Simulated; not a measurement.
# YRh: lattice vibrations and screening

This session takes YRh and sets out to relax the cell, relax to small forces and stress and get the zone-centre modes.

Method: DFT PBEsol, scalar-relativistic, plane waves, PAW.

### 1 The starting structure

The structure is cubic, space group Pm-3m (No. 221). Conventional cell: a = 3.407 Å, b = 3.407 Å, c = 3.407 Å, α = 90.00°, β = 90.00°, γ = 90.00°. Y (site symmetry m-3m) is surrounded by 8 Rh at 2.95 Å. Rh (site symmetry m-3m) has 8 Y at 2.95 Å as nearest neighbours.

Coordinates:

```
Y Rh
1.0
     3.40700    0.00000    0.00000
     0.00000    3.40700    0.00000
     0.00000    0.00000    3.40700
Y Rh
1 1
Direct
  0.50000 0.50000 0.50000
  0.00000 0.00000 0.00000
```

Source of the structure: the Crystallography Open Database.

### 2 A first look at the start

The input, input.yaml:

```yaml
crystal:
  lattice:
    - [3.407, 0.0, 0.0]
    - [0.0, 3.407, 0.0]
    - [0.0, 0.0, 3.407]
  atoms:
    - { symbol: "Y", position: [0.5, 0.5, 0.5] }
    - { symbol: Rh, position: [0.0, 0.0, 0.0] }
basis:
  ecutwfc: 420
kpoints:
  mp_grid: { grid: [6, 6, 6] }
hamiltonian:
  xc: pbesol
scf:
  occupations: { method: gaussian, width: 0.1 }
output:
  forces: true
  stress: true
  eigenvalues: true
```

Command:

```bash
> dft run input.yaml --threads 1 --pin off --max-ram 2560MiB --backend cpu --events-out ev --progress --plain --runs-dir out
```

The log of the run, cut to the lines that bear on the results:

```text
[...]
SCF converged after 6 iterations
Free energy (F): -10135.352301 eV
[...]
E sigma→0 (E₀):  -10135.346294 eV
Entropy (-TS):   -0.012014 eV (-6.007 meV/atom)
Fermi energy:    15.533152 eV
[...]
--- Forces (eV/Å), atoms counted from 1 ---
  atom   1  Y      0.00000000     0.00000000     0.00000000
  atom   2  Rh    -0.00000000     0.00000000     0.00000000
[...]
--- Stress (GPa, compression-positive) ---
       -2.580204       0.000000       0.000000
        0.000000      -2.580204       0.000000
        0.000000       0.000000      -2.580204
  P = ⅓ Tr σ = -2.5802 GPa (-25.802 kbar)
--- Band table (eV; the first three rows and the last of 20) ---
  k-point 0: bands = ["-62.4049", "-30.3391", "-30.3391", "-30.3391", "-26.4955", "-6.3402", "-6.3402", "-6.3402", "9.5879", "11.6002", "11.6002", "13.8526", "13.8526", "13.8526", "17.7320", "17.7320", "21.4563", "21.4563"]
[...]
```

Wall time 1.7 s (1 thread of Arm Neoverse N1, shared host); peak memory 0.28 GiB.

From the probe: pressure -2.6 GPa, largest force 0.00 eV/Å, gap on this mesh none (metal). The gap decides the next run's mesh: 12×12×12 points.

### 3 Full relaxation

input.yaml, as its differences from that of step 2:

```diff
@@ -11,3 +11,3 @@
 kpoints:
-  mp_grid: { grid: [6, 6, 6] }
+  mp_grid: { grid: [12, 12, 12] }
 hamiltonian:
@@ -20 +20,10 @@
   eigenvalues: true
+  write_density: true
+  write_potential: true
+  elf: true
+  volumetric_format: npy
+relax:
+  adjacent_minimum: "off"
+  f_tol: 0.005
+  max_steps: 80
+  cell: { stress_tol: 0.05 }
```

Command:

```bash
> dft run input.yaml --threads 1 --pin off --max-ram 2560MiB --backend cpu --events-out ev --progress --plain --runs-dir out
```

The log of the run:

```text
Warning: RAYON_NUM_THREADS=1 ignored (pool sized by the plan → 1); use --threads N
Engine: dft, aarch64-unknown-linux-gnu
Pseudopotentials: kind: paw
Pseudopotential: Y, paw, valence charge 11, recommended cutoff 420 eV (normal), Y.paw
Pseudopotential: Rh, paw, valence charge 17, recommended cutoff 420 eV (normal), Rh.paw
Functional definition: PBEsol
  exchange = pbesol_x
  correlation = pbesol_c
Crystal: 2 atoms, lattice volume = 39.547 Å³
Basis set: ecut = 420 eV, 751 PW (Γ), exchange–correlation on 48×48×48 points (8 copies of the dense FFT grid, shifted against one another)
Bands: 18, of which v1, the nominal top of the filled ones, is band 14 counted from 1 (13 counted from 0)
Symmetry: 48 space group operations
Space group: Pm-3m (ITA 221), of the structure as read, at distance tolerance 3.4e-5 Å
k-points: 84 of 1728
Non-local potential: Y, projectors of the file, l = 0: 3, l = 1: 2, l = 2: 2, l = 3: 1
Non-local potential: Rh, projectors of the file, l = 0: 3, l = 1: 2, l = 2: 2, l = 3: 1
PAW form: soft (Blöchl's): semilocal exchange-correlation on the pseudo side does not see the compensation charge
PAW frozen core: Y, regenerated for the run's functional, and the local potential with it (the file was generated under x = pbe(κ = 0.804, μ = 0.2195149727645171), c = pbe(β = 0.06672455060314922))
PAW frozen core: Rh, regenerated for the run's functional, and the local potential with it (the file was generated under x = pbe(κ = 0.804, μ = 0.2195149727645171), c = pbe(β = 0.06672455060314922))
PAW one-centre angular grid: Y, 590 points (default); XC on 64 Gauss nodes
PAW one-centre angular grid: Rh, 590 points (default); XC on 64 Gauss nodes
Initial density: superposition of atomic densities (neutral atoms: chi_scale 0, normalization atom), corrected by the library's trained network
Initial wavefunctions: pseudopotential atomic-orbital guess
Functional: x = pbesol(κ = 0.804, μ = 0.12345679012345678), c = pbesol(β = 0.046)
SCF iter   1: F=—  HF=-10135.426955 eV  |F-HF|=—  |Δ(HF+E_count)|=         —  Δρ=1.19e-2  dr2=8.06e-2  ethr=1.77e-3  ⟨swp⟩=4.3  Hψ=6157  notcnv=0
preconditioner: auto → none  [metal: Δε(μ)=0.066 eV  Ē_g=11.446 eV  σ=0.100 eV  W_gap=0.35  n_scr=6 (ndim 8)  ℏωp=25.1 eV  f_vac=0.000  D(μ)=1.44/eV (n_scr^D=6)  sad-step TF]
SCF iter   2: F=—  HF=-10135.421872 eV  |F-HF|=—  |Δ(HF+E_count)|=   5.08e-3  Δρ=6.93e-3  dr2=3.16e-2  ethr=2.88e-4  ⟨swp⟩=1.0  Hψ=2184  notcnv=0
SCF iter   3: F=—  HF=-10135.417971 eV  |F-HF|=—  |Δ(HF+E_count)|=   3.90e-3  Δρ=1.04e-3  dr2=4.66e-4  ethr=1.13e-4  ⟨swp⟩=1.8  Hψ=1587  notcnv=0
SCF iter   4: F=—  HF=-10135.417929 eV  |F-HF|=—  |Δ(HF+E_count)|=   4.13e-5  Δρ=2.07e-4  dr2=8.73e-6  ethr=1.67e-6  ⟨swp⟩=2.0  Hψ=1966  notcnv=0
SCF iter   5: F=—  HF=-10135.417941 eV  |F-HF|=—  |Δ(HF+E_count)|=   1.15e-5  Δρ=2.53e-5  dr2=1.37e-7  ethr=3.12e-8  ⟨swp⟩=2.9  Hψ=2825  notcnv=0
SCF iter   6: F=-10135.417941 eV  HF=-10135.417941 eV  |F-HF|=2.80e-10  |Δ(HF+E_count)|=   2.17e-8  Δρ=2.80e-6  dr2=1.31e-9  ethr=3.57e-10  ⟨swp⟩=7.9  Hψ=9111  notcnv=0
SCF 1 converged in 6 iterations: F = -10135.417941 eV  dr2 = 1.31e-9
relax step   1: F+E_penalty+E_count = -10135.41794102 eV  Δ(F+E_penalty+E_count) = +0.000e0 eV  max|allowed force component| = 1.052e-30 eV/Å  Δτ_max = 0.0000 Å  P = -2.416 GPa  Ω = 39.547 Å³  (6 SCF iters, dr2 threshold 1.00e-7 eV, accepted)
Crystal: 2 atoms, lattice volume = 37.504 Å³
Basis set: ecut = 420 eV, 739 PW (Γ), exchange–correlation on 48×48×48 points (8 copies of the dense FFT grid, shifted against one another)
Initial density: handed on by an earlier stage of this run
Initial wavefunctions: those handed on with the density
iter 1 solved again at ethr=4.27e-4 eV; its pass at ethr=3.10e-3 eV (dr2=1.20e-1 eV) is discarded
SCF iter   1: F=—  HF=-10135.424447 eV  |F-HF|=—  |Δ(HF+E_count)|=         —  Δρ=1.39e-2  dr2=1.20e-1  ethr=4.27e-4  ⟨swp⟩=1.0  Hψ=8373  notcnv=0
preconditioner: auto → none  [metal: Δε(μ)=0.027 eV  Ē_g=11.612 eV  σ=0.100 eV  W_gap=0.15  n_scr=6 (ndim 8)  ℏωp=25.7 eV  f_vac=0.000  D(μ)=1.38/eV (n_scr^D=6)]
SCF iter   2: F=—  HF=-10135.410738 eV  |F-HF|=—  |Δ(HF+E_count)|=   1.37e-2  Δρ=3.92e-3  dr2=1.18e-2  ethr=4.27e-4  ⟨swp⟩=1.2  Hψ=1535  notcnv=0
SCF iter   3: F=—  HF=-10135.408961 eV  |F-HF|=—  |Δ(HF+E_count)|=   1.78e-3  Δρ=9.89e-4  dr2=5.12e-4  ethr=4.21e-5  ⟨swp⟩=1.7  Hψ=1615  notcnv=0
SCF iter   4: F=—  HF=-10135.408903 eV  |F-HF|=—  |Δ(HF+E_count)|=   5.83e-5  Δρ=2.14e-4  dr2=5.74e-6  ethr=1.83e-6  ⟨swp⟩=2.0  Hψ=1675  notcnv=0
SCF iter   5: F=—  HF=-10135.408913 eV  |F-HF|=—  |Δ(HF+E_count)|=   1.03e-5  Δρ=2.03e-5  dr2=1.48e-7  ethr=2.05e-8  ⟨swp⟩=2.4  Hψ=2378  notcnv=0
SCF iter   6: F=-10135.408913 eV  HF=-10135.408913 eV  |F-HF|=6.37e-11  |Δ(HF+E_count)|=   9.88e-9  Δρ=3.05e-6  dr2=1.03e-9  ethr=5.29e-10  ⟨swp⟩=5.4  Hψ=8892  notcnv=0
the search or the solves at the SCF's close seem to have found levels that the self-consistency loop had missed (the run counts 1). By its estimate they hold under 1e-12 electrons; where the run keeps them, the occupations were computed again with them
SCF 2 converged in 6 iterations: F = -10135.408913 eV  dr2 = 1.03e-9
relax step   2: F+E_penalty+E_count = -10135.40891349 eV  Δ(F+E_penalty+E_count) = +9.028e-3 eV  max|allowed force component| = 3.090e-30 eV/Å  Δτ_max = 0.0000 Å  P = +4.195 GPa  Ω = 37.504 Å³  energy of the carried Pulay correction = +3.384e-4 eV  (6 SCF iters, dr2 threshold 2.00e-7 eV, rejected (line search))
Crystal: 2 atoms, lattice volume = 38.776 Å³
iter 1 solved again at ethr=1.58e-4 eV; its pass at ethr=3.10e-3 eV (dr2=4.43e-2 eV) is discarded
SCF iter   1: F=—  HF=-10135.430802 eV  |F-HF|=—  |Δ(HF+E_count)|=         —  Δρ=8.72e-3  dr2=4.95e-2  ethr=1.58e-4  ⟨swp⟩=1.0  Hψ=8357  notcnv=0
preconditioner: auto → none  [metal: Δε(μ)=0.021 eV  Ē_g=11.547 eV  σ=0.100 eV  W_gap=0.12  n_scr=6 (ndim 8)  ℏωp=25.3 eV  f_vac=0.000  D(μ)=1.43/eV (n_scr^D=6)]
SCF iter   2: F=—  HF=-10135.424936 eV  |F-HF|=—  |Δ(HF+E_count)|=   5.87e-3  Δρ=2.25e-3  dr2=4.05e-3  ethr=1.58e-4  ⟨swp⟩=1.4  Hψ=1548  notcnv=0
SCF iter   3: F=—  HF=-10135.424307 eV  |F-HF|=—  |Δ(HF+E_count)|=   6.29e-4  Δρ=5.77e-4  dr2=1.67e-4  ethr=1.45e-5  ⟨swp⟩=1.8  Hψ=1644  notcnv=0
SCF iter   4: F=—  HF=-10135.424290 eV  |F-HF|=—  |Δ(HF+E_count)|=   1.75e-5  Δρ=1.35e-4  dr2=2.10e-6  ethr=5.97e-7  ⟨swp⟩=2.0  Hψ=1724  notcnv=0
SCF iter   5: F=—  HF=-10135.424306 eV  |F-HF|=—  |Δ(HF+E_count)|=   1.62e-5  Δρ=1.06e-5  dr2=2.58e-8  ethr=7.51e-9  ⟨swp⟩=2.4  Hψ=2409  notcnv=0
SCF iter   6: F=—  HF=-10135.424306 eV  |F-HF|=—  |Δ(HF+E_count)|=   1.13e-8  Δρ=1.88e-6  dr2=4.90e-10  ethr=9.23e-11  ⟨swp⟩=2.2  Hψ=2103  notcnv=0
SCF iter   7: F=-10135.424306 eV  HF=-10135.424306 eV  |F-HF|=0.00e0  |Δ(HF+E_count)|=  5.28e-11  Δρ=1.01e-7  dr2=4.79e-12  ethr=1.00e-12  ⟨swp⟩=5.8  Hψ=6486  notcnv=0
SCF 3 converged in 7 iterations: F = -10135.424306 eV  dr2 = 4.79e-12
relax step   3: F+E_penalty+E_count = -10135.42430580 eV  Δ(F+E_penalty+E_count) = -6.365e-3 eV  max|allowed force component| = 7.889e-30 eV/Å  Δτ_max = 0.0000 Å  P = -0.134 GPa  Ω = 38.776 Å³  energy of the carried Pulay correction = +1.258e-4 eV  (7 SCF iters, accepted)
Crystal: 2 atoms, lattice volume = 38.731 Å³
iter 1 solved again at ethr=2.03e-7 eV; its pass at ethr=3.10e-3 eV (dr2=5.69e-5 eV) is discarded
SCF iter   1: F=—  HF=-10135.424323 eV  |F-HF|=—  |Δ(HF+E_count)|=         —  Δρ=3.00e-4  dr2=5.89e-5  ethr=2.03e-7  ⟨swp⟩=1.0  Hψ=6850  notcnv=0
preconditioner: auto → none  [metal: Δε(μ)=0.071 eV  Ē_g=11.537 eV  σ=0.100 eV  W_gap=0.35  n_scr=6 (ndim 8)  ℏωp=25.3 eV  f_vac=0.000  D(μ)=1.37/eV (n_scr^D=6)]
SCF iter   2: F=—  HF=-10135.424333 eV  |F-HF|=—  |Δ(HF+E_count)|=   1.01e-5  Δρ=7.84e-5  dr2=4.93e-6  ethr=2.03e-7  ⟨swp⟩=1.3  Hψ=1538  notcnv=0
SCF iter   3: F=—  HF=-10135.424331 eV  |F-HF|=—  |Δ(HF+E_count)|=   1.50e-6  Δρ=2.00e-5  dr2=2.00e-7  ethr=1.76e-8  ⟨swp⟩=1.8  Hψ=1641  notcnv=0
iter 4 did not close the SCF: its close was put off for the readings that it lacked (scf_convergence_deferred on its scf_iter line)
SCF iter   4: F=-10135.424331 eV  HF=-10135.424331 eV  |F-HF|=4.51e-10  |Δ(HF+E_count)|=   2.19e-8  Δρ=4.58e-6  dr2=2.46e-9  ethr=7.15e-10  ⟨swp⟩=2.0  Hψ=1703  notcnv=0
iter 5 did not close the SCF: its close was put off for the readings that it lacked (scf_convergence_deferred on its scf_iter line)
SCF iter   5: F=-10135.424331 eV  HF=-10135.424331 eV  |F-HF|=7.28e-12  |Δ(HF+E_count)|=  9.90e-10  Δρ=3.86e-7  dr2=3.66e-11  ethr=8.80e-12  ⟨swp⟩=2.4  Hψ=2429  notcnv=0
SCF iter   6: F=-10135.424331 eV  HF=-10135.424331 eV  |F-HF|=0.00e0  |Δ(HF+E_count)|=  1.09e-11  Δρ=6.56e-8  dr2=4.94e-13  ethr=1.00e-12  ⟨swp⟩=4.0  Hψ=6273  notcnv=0
SCF 4 converged in 6 iterations: F = -10135.424331 eV  dr2 = 4.94e-13
relax step   4: F+E_penalty+E_count = -10135.42433118 eV  Δ(F+E_penalty+E_count) = -2.538e-5 eV  max|allowed force component| = 1.249e-30 eV/Å  Δτ_max = 0.0000 Å  P = +0.005 GPa  Ω = 38.731 Å³  energy of the carried Pulay correction = +1.331e-4 eV  (6 SCF iters, accepted)
Initial wavefunctions: pseudopotential atomic-orbital guess (no wavefunctions were taken with the density)
iter 1 solved again at ethr=2.93e-8 eV; its pass at ethr=3.10e-3 eV (dr2=8.20e-6 eV) is discarded
SCF iter   1: F=—  HF=-10135.424177 eV  |F-HF|=—  |Δ(HF+E_count)|=         —  Δρ=2.70e-5  dr2=4.01e-8  ethr=2.93e-8  ⟨swp⟩=3.0  Hψ=10381  notcnv=0
preconditioner: auto → none  [metal: Δε(μ)=0.071 eV  Ē_g=11.538 eV  σ=0.100 eV  W_gap=0.35  n_scr=6 (ndim 8)  ℏωp=25.3 eV  f_vac=0.000  D(μ)=1.37/eV (n_scr^D=6)]
SCF iter   2: F=—  HF=-10135.424191 eV  |F-HF|=—  |Δ(HF+E_count)|=   1.38e-5  Δρ=1.25e-5  dr2=6.79e-9  ethr=1.43e-10  ⟨swp⟩=2.0  Hψ=2688  notcnv=0
SCF iter   3: F=—  HF=-10135.424191 eV  |F-HF|=—  |Δ(HF+E_count)|=   5.88e-9  Δρ=2.17e-6  dr2=3.82e-10  ethr=2.43e-11  ⟨swp⟩=2.9  Hψ=2674  notcnv=0
SCF iter   4: F=—  HF=-10135.424191 eV  |F-HF|=—  |Δ(HF+E_count)|=  2.91e-10  Δρ=4.24e-7  dr2=2.26e-11  ethr=1.36e-12  ⟨swp⟩=2.9  Hψ=2769  notcnv=0
iter 5 did not close the SCF: its close was put off for the readings that it lacked (scf_convergence_deferred on its scf_iter line)
SCF iter   5: F=-10135.424191 eV  HF=-10135.424191 eV  |F-HF|=1.82e-12  |Δ(HF+E_count)|=  1.27e-11  Δρ=3.75e-8  dr2=3.49e-13  ethr=1.00e-12  ⟨swp⟩=1.0  Hψ=1512  notcnv=0
iter 6 did not close the SCF: its close was put off for the readings that it lacked (scf_convergence_deferred on its scf_iter line)
SCF iter   6: F=-10135.424191 eV  HF=-10135.424191 eV  |F-HF|=1.82e-12  |Δ(HF+E_count)|=    0.00e0  Δρ=6.70e-9  dr2=7.68e-15  ethr=1.00e-12  ⟨swp⟩=1.0  Hψ=1512  notcnv=0
iter 7 did not close the SCF: its close was put off for the readings that it lacked (scf_convergence_deferred on its scf_iter line)
SCF iter   7: F=-10135.424191 eV  HF=-10135.424191 eV  |F-HF|=0.00e0  |Δ(HF+E_count)|=  1.82e-12  Δρ=9.44e-10  dr2=1.61e-16  ethr=1.00e-12  ⟨swp⟩=1.0  Hψ=1512  notcnv=0
iter 8 did not close the SCF: its close was put off for the readings that it lacked (scf_convergence_deferred on its scf_iter line)
SCF iter   8: F=-10135.424191 eV  HF=-10135.424191 eV  |F-HF|=0.00e0  |Δ(HF+E_count)|=  3.64e-12  Δρ=3.27e-10  dr2=2.19e-17  ethr=1.00e-12  ⟨swp⟩=1.0  Hψ=1512  notcnv=0
SCF iter   9: F=-10135.424191 eV  HF=-10135.424191 eV  |F-HF|=0.00e0  |Δ(HF+E_count)|=  3.64e-12  Δρ=4.81e-11  dr2=4.80e-19  ethr=1.00e-12  ⟨swp⟩=1.0  Hψ=3360  notcnv=0
SCF 5 converged in 9 iterations: F = -10135.424191 eV  dr2 = 4.80e-19
relax step   5: F+E_penalty+E_count = -10135.42419120 eV  Δ(F+E_penalty+E_count) = +1.400e-4 eV  max|allowed force component| = 2.301e-30 eV/Å  Δτ_max = 0.0000 Å  P = +0.007 GPa  Ω = 38.731 Å³  stress off target by 7.06e-3 GPa  SCF on the basis re-selected at this cell (its energy is not comparable with the rows above)  (9 SCF iters)
basis re-selected at this cell: Δ(F+E_penalty+E_count) = +1.400e-4 eV, ΔP = +0.002 GPa vs the last step (what re-selecting the basis moved, of the pressure what is left beyond the Pulay correction that the steps carried, after the strain that the cell walked since its last selection, with what the two solves' SCF thresholds leave and, on support functions, any second-order correction that the steps lacked; it is no measure of the basis error at this ecutwfc). This SCF's stress stands 7.06e-3 GPa from its target on what of the cell is left free (relax.cell.stress_tol is 5.00e-2 GPa) and its largest allowed force component is 2.30e-30 eV/Å (relax.f_tol is 5.00e-3 eV/Å): within both
SCF converged after 9 iterations
Free energy (F): -10135.424191 eV
Harris-Foulkes:  -10135.424191 eV  (|F-HF|=0.00e0)
Internal energy: -10135.417362 eV  (E = F + TS)
E sigma→0 (E₀):  -10135.420777 eV
Entropy (-TS):   -0.006829 eV (-3.415 meV/atom)
Fermi energy:    15.886807 eV
--- Per-component energies (eV) ---
  E_band       = -232.022434
  E_kinetic    = 882.983108
  E_local      = -2527.952084  (includes V_loc(G=0)·N_el)
  E_nonlocal   = 411.035013
  E_hartree    = 904.526822
  E_xc         = -393.813036
  E_vxc        = -478.091888  (∫ρ·V_xc dr)
  E_paw        = -6298.918450  (= ΣΔE_a)
  E_vpaw       = -329.051091  (= ΣTr[D̂ρ^β])
  E_aug_tail   = 0.000865  (compensation charges beyond the density's cutoff)
  E_ewald      = -3113.704572
  E_core_change = 0.424972  (= ΣΔE_core)
  E_smearing   = -0.006829  (= −TS)
  E_closure    = 0.000000  (closes the sum)
  Σ components = -10135.424191   (vs F -10135.424191, Δ=0.00e0)
--- Forces (eV/Å), atoms counted from 1 ---
  atom   1  Y      0.00000000    -0.00000000     0.00000000
  atom   2  Rh     0.00000000     0.00000000    -0.00000000
  max |Σ_I F_I| component: 3.81e-30 eV/Å
--- Stress (GPa, compression-positive) ---
        0.007064       0.000000       0.000000
        0.000000       0.007064       0.000000
        0.000000       0.000000       0.007064
  P = ⅓ Tr σ = 0.0071 GPa (0.071 kbar)
--- Band table (eV; the first three rows and the last of 84) ---
  k-point 0: bands = ["-62.0862", "-30.0195", "-30.0195", "-30.0195", "-26.0705", "-5.9078", "-5.9078", "-5.9078", "9.9214", "11.8591", "11.8591", "14.1777", "14.1777", "14.1777", "18.1411", "18.1411", "21.9557", "21.9557"]
  k-point 1: bands = ["-62.0861", "-30.0223", "-30.0193", "-30.0193", "-26.0663", "-5.9509", "-5.9057", "-5.9057", "10.0588", "11.9107", "11.9520", "14.1645", "14.1645", "14.1992", "18.0267", "18.1812", "21.3421", "21.3421"]
  k-point 2: bands = ["-62.0858", "-30.0300", "-30.0187", "-30.0187", "-26.0549", "-6.0666", "-5.8998", "-5.8998", "10.4542", "12.0603", "12.2088", "14.1311", "14.1311", "14.2590", "17.7091", "18.2387", "20.3672", "20.3672"]
  k-point 83: bands = ["-62.0816", "-30.0462", "-30.0462", "-30.0462", "-25.9287", "-6.3604", "-6.3604", "-6.3604", "13.4305", "13.4305", "13.4305", "14.8197", "14.8197", "14.8197", "15.2414", "15.2414", "20.9436", "22.9208"]
--- Relaxed structure (4 steps of the walk, 3 accepted, 1 SCFs on fresh bases) ---
  F+E_penalty+E_count = -10135.42419120 eV   max|allowed force component| = 2.301e-30 eV/Å   (the final SCF, on the basis selected at the relaxed cell)
  cell:  # Å, volume = 38.7310 Å³
    - [3.383396119780895, -2.8888949165808538e-34, -1.2839532962581572e-34]
    - [-2.8888949165808538e-34, 3.383396119780895, 0.0]
    - [-1.925929944387236e-34, 0.0, 3.383396119780895]
  atoms:
    - { symbol: Y, position: [0.5, 0.5, 0.5] }
    - { symbol: Rh, position: [-2.9990611395269913e-47, -2.811619818306554e-48, 2.543846502277358e-48] }
```

Run time: 27 s. Hardware: 1 thread of Arm Neoverse N1, shared host; peak memory 0.36 GiB.

The steps of the relaxation:

| step | E - E(step 1) (eV/cell) | largest force component (eV/Å) | pressure (GPa) | volume (Å³) |
| --- | --- | --- | --- | --- |
| 1 | 0.0000 | 0.0000 | -2.42 | 39.55 |
| 2 | 0.0090 | 0.0000 | 4.20 | 37.50 |
| 3 | -0.0064 | 0.0000 | -0.13 | 38.78 |
| 4 | -0.0064 | 0.0000 | 0.00 | 38.73 |
| 5 | -0.0063 | 0.0000 | 0.01 | 38.73 |

Step 1 is the start. Step 5 repeats the geometry before it on a plane-wave basis chosen anew for that cell, so its energy need not be comparable with the rows above. Step 2 was tried and not accepted.

|  | before | after | change |
| --- | --- | --- | --- |
| a (Å) | 3.407 | 3.383 | -0.7 % |
| b (Å) | 3.407 | 3.383 | -0.7 % |
| c (Å) | 3.407 | 3.383 | -0.7 % |
| volume (Å³/atom) | 19.77 | 19.37 | -2.1 % |
| shortest distance (Å) | 2.951 | 2.930 | -0.7 % |
| space group (0.01 Å) | Pm-3m | Pm-3m | same |

Forces and stress were held to the start's 48 operations: a distortion of lower symmetry was not tested.

Density in a lattice plane of the grid's cell (edges 3.38 and 3.38 Å, at 0.500 of the third edge), which holds Y.

Ten even steps from '0' (0.11 e/Å³) to '9' (3.71 e/Å³):
```
000000000000000000000000
000000000000000000000000
000000000000000000000000
000000000001110000000000
000000001122222110000000
000000012345554321000000
000000124578887542100000
000001235799999753210000
000001246899999864210000
000001247999999974210000
000001246899999864210000
000001235799999753210000
000000124578887542100000
000000012345554321000000
000000001122222110000000
000000000001110000000000
000000000000000000000000
000000000000000000000000
000000000000000000000000
000000000000000000000000
```
Columns run along the first of these edges and rows up along the second, over one cell in 24 and 20 even steps from the bottom left corner. Atoms in the plane (fractional): Y at (0.50, 0.50).

ELF in the same plane.

Ten even steps from '0' (0.07) to '9' (0.85):
```
344433321000000012333444
443332210000000001223334
443321100000100000112334
333211001233333210011233
332110124577777542101123
221001257899999875210012
110002479999999997420001
100003699998889999630000
000014799986668999741000
000014799975557999741000
000014799986668999741000
100003699998889999630000
110002479999999997420001
221001257899999875210012
332110124577777542101123
333211001233333210011233
443321100000100000112334
443332210000000001223334
344433321000000012333444
334443322100000122334443
```
Columns run along the first of these edges and rows up along the second, over one cell in 24 and 20 even steps from the bottom left corner. Atoms in the plane (fractional): Y at (0.50, 0.50).

Both are smooth fields of the valence electrons: close to the nuclei they are not physical.

[end of part 1 of 2]
